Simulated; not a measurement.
# CH8NPSSi: single points with varied inputs, part 2 of 2

Gaussian basis; the settings change from run to run. The steps go on from the part before.

## 7. HF/def2-TZVPP

Options: density fitting with cc-pVTZ-jkfit.

Contents of in.yaml:

```yaml
crystal:
  periodic: [false, false, false]
  atoms:
    - {symbol: C, position_ang: [-1.271497, 1.011079, 0.944826]}
    - {symbol: N, position_ang: [-0.967532, 0.593483, -0.408681]}
    - {symbol: Si, position_ang: [0.484070, -0.181815, -0.872150]}
    - {symbol: P, position_ang: [0.708080, -2.005810, 0.422392]}
    - {symbol: S, position_ang: [2.321390, 0.923420, -0.658869]}
    - {symbol: H, position_ang: [-0.878806, 2.005880, 1.188463]}
    - {symbol: H, position_ang: [-0.836515, 0.302490, 1.653932]}
    - {symbol: H, position_ang: [-2.351137, 1.016867, 1.116961]}
    - {symbol: H, position_ang: [-1.410822, 1.166683, -1.110686]}
    - {symbol: H, position_ang: [0.390608, -0.405362, -2.335510]}
    - {symbol: H, position_ang: [1.771514, -2.529257, -0.355953]}
    - {symbol: H, position_ang: [-0.300306, -2.745613, -0.250098]}
    - {symbol: H, position_ang: [2.361254, 0.813256, 0.680173]}
basis:
  gaussian: {orbitals: def2-TZVPP, fitting: {mean_field: cc-pVTZ-jkfit}}
hamiltonian: {xc: {name: HF}}
output: {forces: true}
```

Run with:

```console
$ dft run in.yaml --threads 4 --pin off --events-out ev --progress --plain --max-ram 10444MiB
```

The program printed, cut to the lines that bear on the results:

```text
Functional definition: HF
  name "HF"
  cite "Fock, Z. Phys. 61, 126 (1930) doi:10.1007/BF01340294"
  parent pbe
[...]
761 factors; integrals over basis functions are off by at most 1.3e0 eV
[...]
mean field -30594.01886875 eV, -1124.3094560556 hartree, gradient 5.2e-5 eV, S^2 0.000000; 0 other end points of the search recorded, 0 dependent functions left out
[...]
reference -30594.01886875 eV, -1124.3094560556 hartree; 33, 33 occupied and 267, 267 virtual orbitals, 761 factors
Total energy: -30594.01886875 eV, -1124.3094560556 hartree
Atom 0 at    -1.271497     1.011079     0.944826 Å, force    -0.141055     0.087303     0.402416 eV/Å
Atom 1 at    -0.967532     0.593483    -0.408681 Å, force    -0.026726     0.357664    -0.518686 eV/Å
Atom 2 at     0.484070    -0.181815    -0.872150 Å, force    -0.352891     0.196809    -0.283541 eV/Å
Atom 3 at     0.708080    -2.005810     0.422392 Å, force     0.060081    -0.502219    -0.570127 eV/Å
Atom 4 at     2.321390     0.923420    -0.658869 Å, force     0.041074     0.037686     0.479288 eV/Å
Atom 5 at    -0.878806     2.005880     1.188463 Å, force    -0.140151    -0.322942    -0.103823 eV/Å
Atom 6 at    -0.836515     0.302490     1.653932 Å, force    -0.171761     0.270261    -0.209523 eV/Å
Atom 7 at    -2.351137     1.016867     1.116961 Å, force     0.350656     0.016075    -0.065165 eV/Å
Atom 8 at    -1.410822     1.166683    -1.110686 Å, force     0.272297    -0.368453     0.489227 eV/Å
Atom 9 at     0.390608    -0.405362    -2.335510 Å, force     0.015720    -0.038330     0.244587 eV/Å
Atom 10 at     1.771514    -2.529257    -0.355953 Å, force    -0.140785     0.044223     0.279402 eV/Å
Atom 11 at    -0.300306    -2.745613    -0.250098 Å, force     0.143366     0.114045     0.255677 eV/Å
Atom 12 at     2.361254     0.813256     0.680173 Å, force     0.090174     0.107877    -0.399732 eV/Å
Dipole moment:    -0.355867     0.085654     0.043116 e Å
```

It took 1.6 s on 4 threads of Arm Neoverse V2, shared host.

Largest force 0.762 eV/Å, dipole 1.77 D.

## 8. rPW86-PBE/def2-mTZVP

Options: multiplicity 3, restricted open-shell orbitals, coordinates scaled by 0.96, D3(BJ) with three-body dispersion.

Contents of in.yaml:

```yaml
crystal:
  periodic: [false, false, false]
  atoms:
    - {symbol: C, position_ang: [-1.220637, 0.970635, 0.907033]}
    - {symbol: N, position_ang: [-0.928831, 0.569743, -0.392333]}
    - {symbol: Si, position_ang: [0.464707, -0.174543, -0.837264]}
    - {symbol: P, position_ang: [0.679757, -1.925578, 0.405496]}
    - {symbol: S, position_ang: [2.228535, 0.886483, -0.632514]}
    - {symbol: H, position_ang: [-0.843654, 1.925645, 1.140924]}
    - {symbol: H, position_ang: [-0.803054, 0.290390, 1.587775]}
    - {symbol: H, position_ang: [-2.257091, 0.976193, 1.072282]}
    - {symbol: H, position_ang: [-1.354389, 1.120016, -1.066259]}
    - {symbol: H, position_ang: [0.374983, -0.389147, -2.242089]}
    - {symbol: H, position_ang: [1.700653, -2.428087, -0.341715]}
    - {symbol: H, position_ang: [-0.288294, -2.635788, -0.240094]}
    - {symbol: H, position_ang: [2.266804, 0.780726, 0.652966]}
basis:
  gaussian: {orbitals: def2-mTZVP}
magnetization: {spin_polarized: false, initial_magnetization: 2}
hamiltonian: {xc: {name: rPW86-PBE}, dispersion: d3bjatm}
output: {forces: true}
```

The command is unchanged.

The program printed, cut to the lines that bear on the results:

```text
Functional definition: rPW86-PBE
  name "rPW86-PBE"
  cite "Murray, Lee & Langreth, J. Chem. Theory Comput. 5, 2754 (2009) doi:10.1021/ct900365q"
  cite "Perdew, Burke & Ernzerhof, Phys. Rev. Lett. 77, 3865 (1996) doi:10.1103/PhysRevLett.77.3865"
  parent pbe
[...]
1335 factors; their error is unknown
[...]
mean field -30687.97155034 eV, -1127.7621534209 hartree, gradient 8.0e-6 eV, S^2 2.000000; 12 other end points of the search recorded, 0 dependent functions left out
[...]
reference -30687.97168323 eV, -1127.7621583043 hartree; 34, 32 occupied and 94, 96 virtual orbitals, 1335 factors
Total energy: -30688.37547123 eV, -1127.7769972398 hartree
Atom 0 at    -1.220637     0.970635     0.907033 Å, force    -0.477985    -0.103293     0.697185 eV/Å
Atom 1 at    -0.928831     0.569743    -0.392333 Å, force    -0.990946    -0.424383     0.720988 eV/Å
[...]
Atom 3 at     0.679757    -1.925578     0.405496 Å, force     0.007652    -1.048575     3.458933 eV/Å
Atom 4 at     2.228535     0.886483    -0.632514 Å, force     1.474496     1.196504    -3.005192 eV/Å
Atom 5 at    -0.843654     1.925645     1.140924 Å, force     0.731468     1.755827     0.418828 eV/Å
Atom 6 at    -0.803054     0.290390     1.587775 Å, force     0.737801    -0.983921     1.257610 eV/Å
Atom 7 at    -2.257091     0.976193     1.072282 Å, force    -1.855397     0.151118     0.320009 eV/Å
Atom 8 at    -1.354389     1.120016    -1.066259 Å, force    -1.372248     1.120643    -1.987025 eV/Å
Atom 9 at     0.374983    -0.389147    -2.242089 Å, force    -0.173035    -0.121803    -1.537293 eV/Å
Atom 10 at     1.700653    -2.428087    -0.341715 Å, force     1.986152    -0.713777    -0.811679 eV/Å
Atom 11 at    -0.288294    -2.635788    -0.240094 Å, force    -1.718737    -0.875830    -0.684386 eV/Å
Atom 12 at     2.266804     0.780726     0.652966 Å, force     0.077496    -0.465852     3.243897 eV/Å
Dipole moment:    -0.545088     0.088473     0.191304 e Å
```

Run time: 28 s. Hardware: 4 threads of Arm Neoverse V2, shared host.

Largest force 3.614 eV/Å, dipole 2.81 D.

## 9. rPW86-PBE/cc-pVTZ

Contents of in.yaml:

```yaml
crystal:
  periodic: [false, false, false]
  atoms:
    - {symbol: C, position_ang: [-1.271497, 1.011079, 0.944826]}
    - {symbol: N, position_ang: [-0.967532, 0.593483, -0.408681]}
    - {symbol: Si, position_ang: [0.484070, -0.181815, -0.872150]}
    - {symbol: P, position_ang: [0.708080, -2.005810, 0.422392]}
    - {symbol: S, position_ang: [2.321390, 0.923420, -0.658869]}
    - {symbol: H, position_ang: [-0.878806, 2.005880, 1.188463]}
    - {symbol: H, position_ang: [-0.836515, 0.302490, 1.653932]}
    - {symbol: H, position_ang: [-2.351137, 1.016867, 1.116961]}
    - {symbol: H, position_ang: [-1.410822, 1.166683, -1.110686]}
    - {symbol: H, position_ang: [0.390608, -0.405362, -2.335510]}
    - {symbol: H, position_ang: [1.771514, -2.529257, -0.355953]}
    - {symbol: H, position_ang: [-0.300306, -2.745613, -0.250098]}
    - {symbol: H, position_ang: [2.361254, 0.813256, 0.680173]}
basis:
  gaussian: {orbitals: cc-pVTZ}
hamiltonian: {xc: {name: rPW86-PBE}}
```

Launched as before.

The program printed:

```text
Functional definition: rPW86-PBE
  name "rPW86-PBE"
  cite "Murray, Lee & Langreth, J. Chem. Theory Comput. 5, 2754 (2009) doi:10.1021/ct900365q"
  cite "Perdew, Burke & Ernzerhof, Phys. Rev. Lett. 77, 3865 (1996) doi:10.1103/PhysRevLett.77.3865"
  parent pbe
  exchange = rpw86_x
  correlation = pbe_c
1627 factors; their error is unknown
mean field evaluation 1: about -30683.1033 eV, gradient 7.6e1 eV
mean field evaluation 2: about -30628.2031 eV, gradient 1.5e2 eV
mean field evaluation 4: about -30695.0592 eV, gradient 1.4e1 eV
mean field evaluation 8: about -30695.5363 eV, gradient 1.1e-1 eV
mean field evaluation 16: about -30695.4741 eV, gradient 8.2e-4 eV
mean field -30695.47405608 eV, -1128.0378654215 hartree, gradient 8.5e-5 eV, S^2 0.000000; 0 other end points of the search recorded, 0 dependent functions left out
reference -30695.47418203 eV, -1128.0378700498 hartree; 33, 33 occupied and 241, 241 virtual orbitals, 1627 factors
Total energy: -30695.47418203 eV, -1128.0378700498 hartree
```

It took 5.5 s on 4 threads of Arm Neoverse V2, shared host.

## 10. PBE0/pcseg-2

Set apart from the defaults: charge +1, multiplicity 2, atoms shaken by 0.08 Å, D3(BJ) dispersion, high accuracy.

Contents of in.yaml:

```yaml
crystal:
  periodic: [false, false, false]
  atoms:
    - {symbol: C, position_ang: [-1.343573, 1.001586, 1.035260]}
    - {symbol: N, position_ang: [-0.824903, 0.603288, -0.324671]}
    - {symbol: Si, position_ang: [0.457902, -0.080592, -0.938316]}
    - {symbol: P, position_ang: [0.627309, -1.963224, 0.368189]}
    - {symbol: S, position_ang: [2.379069, 0.964492, -0.592201]}
    - {symbol: H, position_ang: [-0.851024, 2.020134, 1.199168]}
    - {symbol: H, position_ang: [-0.912498, 0.346775, 1.647780]}
    - {symbol: H, position_ang: [-2.443931, 1.101667, 1.131366]}
    - {symbol: H, position_ang: [-1.412610, 1.059464, -1.052974]}
    - {symbol: H, position_ang: [0.294798, -0.436659, -2.388145]}
    - {symbol: H, position_ang: [1.740346, -2.668722, -0.315876]}
    - {symbol: H, position_ang: [-0.282453, -2.727354, -0.302966]}
    - {symbol: H, position_ang: [2.216869, 0.675688, 0.632187]}
basis:
  gaussian: {orbitals: pcseg-2}
total_charge: 1
magnetization: {spin_polarized: true, initial_magnetization: 1}
hamiltonian: {xc: {name: PBE0}, dispersion: d3bj}
accuracy: high
```

Launched as before.

The program printed, cut to the lines that bear on the results:

```text
Functional definition: PBE0
  name "PBE0"
  cite "Adamo & Barone, J. Chem. Phys. 110, 6158 (1999) doi:10.1063/1.478522"
  cite "Perdew, Burke & Ernzerhof, Phys. Rev. Lett. 77, 3865 (1996) doi:10.1103/PhysRevLett.77.3865"
  parent pbe
[...]
5095 factors; integrals over basis functions are off by at most 3.1e-8 eV
[...]
mean field -30639.75470186 eV, -1125.9902169219 hartree, gradient 3.5e-8 eV, S^2 0.761423; 5 other end points of the search recorded, 0 dependent functions left out
reference -30639.75470591 eV, -1125.9902170704 hartree; 33, 32 occupied and 241, 242 virtual orbitals, 5095 factors
Total energy: -30640.09539832 eV, -1126.0027372858 hartree
```

Run time: 51 s. Hardware: 4 threads of Arm Neoverse V2, shared host; peak memory 2.8 GiB.

⟨S²⟩ 0.761.

## 11. The runs in one table

```
               level  charge  multiplicity               geometry  functions  energy (eV)   time
          B97/STO-3G      -1             2  relaxed, point charge         45   -30295.664   35 s
     SVWN5/def2-SVPD       0             1                relaxed        179   -30524.408  1.5 s
r2SCAN50/aug-pcseg-2       0             1                 scaled        426   -30658.076   20 s
      RPA/cc-pVTZ-DK       0             1                relaxed        274   -30691.762  4.2 s
  SPW92/ANO-RCC-VTZP       0             1                relaxed        274   -30605.563  5.5 s
       HF/def2-TZVPP       0             1                relaxed        300   -30594.019  1.6 s
rPW86-PBE/def2-mTZVP       0             3                 scaled        128   -30688.375   28 s
   rPW86-PBE/cc-pVTZ       0             1                relaxed        274   -30695.474  5.5 s
        PBE0/pcseg-2       1             2                 shaken        274   -30640.095   51 s
```

## 12. Results

The summary covers parts 1 to 2.

```
                                         quantity                   value
                                             runs                       9
                                         quickest  SVWN5/def2-SVPD, 1.5 s
                                          slowest      PBE0/pcseg-2, 51 s
spread of total energies, same state and geometry                171.1 eV
                  dipole, same state and geometry          1.77 to 1.79 D
```

**Reading.** Run time spans a factor of 34, from SVWN5/def2-SVPD to PBE0/pcseg-2. The jobs differ in tasks and options as well as level. Total energies at one charge and spin differ by 171 eV between levels, so only differences within one level mean anything. Some of these runs are scalar-relativistic and others not, which shifts the totals of all-electron atoms past neon by several eV an atom and more; core potentials, where a basis has them, take the core out of the total altogether. At the PBE0-D4/def2-TZVP geometry and in the same state, the sound runs without point charges leave forces up to 0.82 eV/Å (SVWN5/def2-SVPD), against 1.8 eV/Å where the atoms were moved. At that geometry and state the dipole changes by 1 % between the lowest and highest value.
